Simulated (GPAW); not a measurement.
A run of GPAW 26.7.0 is set up as follows.

File run.py:

```python
from ase import Atoms
from ase.filters import FrechetCellFilter
from ase.io import write
from ase.optimize import BFGS
from gpaw import GPAW, PW, setup_paths

setup_paths.insert(0, '.')

atoms = Atoms(['Sn', 'Sn', 'Cu', 'Cu'],
              cell=[[4.19, 0.0, 0.0],
                    [-2.095, 3.6286464419, 0.0],
                    [0.0, 0.0, 5.086]],
              scaled_positions=[[0.6666666667, 0.3333333333, 0.75],
                                [0.3333333333, 0.6666666667, 0.25],
                                [0.0, 0.0, 0.5],
                                [0.0, 0.0, 0.0]],
              pbc=True)

calc = GPAW(mode=PW(600),
            xc='PBEsol',
            kpts={'size': (5, 5, 4), 'gamma': True},
            occupations={'name': 'fermi-dirac', 'width': 0.05},
            nbands=43,
            convergence={'density': 1e-05, 'forces': 0.0001},
            maxiter=150,
            txt='gpaw.txt')
atoms.calc = calc
opt = BFGS(FrechetCellFilter(atoms), trajectory='relax.traj', logfile='-')
done = opt.run(fmax=0.02, steps=60)
calc.write('gs.gpw')
write('result.traj', atoms)
print('Converged:', done)
print('Cell:', atoms.cell.cellpar().round(4))
print('Volume:', round(atoms.get_volume(), 4))
print(atoms.get_scaled_positions().round(5))
```

Potentials or basis: PAW data sets generated in the run's folder for this functional, pw.

Launch:

```console
$ gpaw-setup -f PBEsol Cu Sn
$ OMP_NUM_THREADS=1 python run.py
```

(1) What does it give for the relaxed cell?

(2) Predict the band gap on the k mesh.

## Answers

(1) a = 4.088 Å, b = 4.088 Å, c = 5.078 Å, α = 90.00°, β = 90.00°, γ = 120.00°.

(2) none (metal or under the smearing width).

Caveat: the real-space grid changes only in steps as the cell moves.

Cost: the PBEsol cell relaxation behind this (4 atoms in its input) took 4.1 min (wall time) on one thread of Arm Neoverse V2. The host was shared with other jobs, which can slow a run.
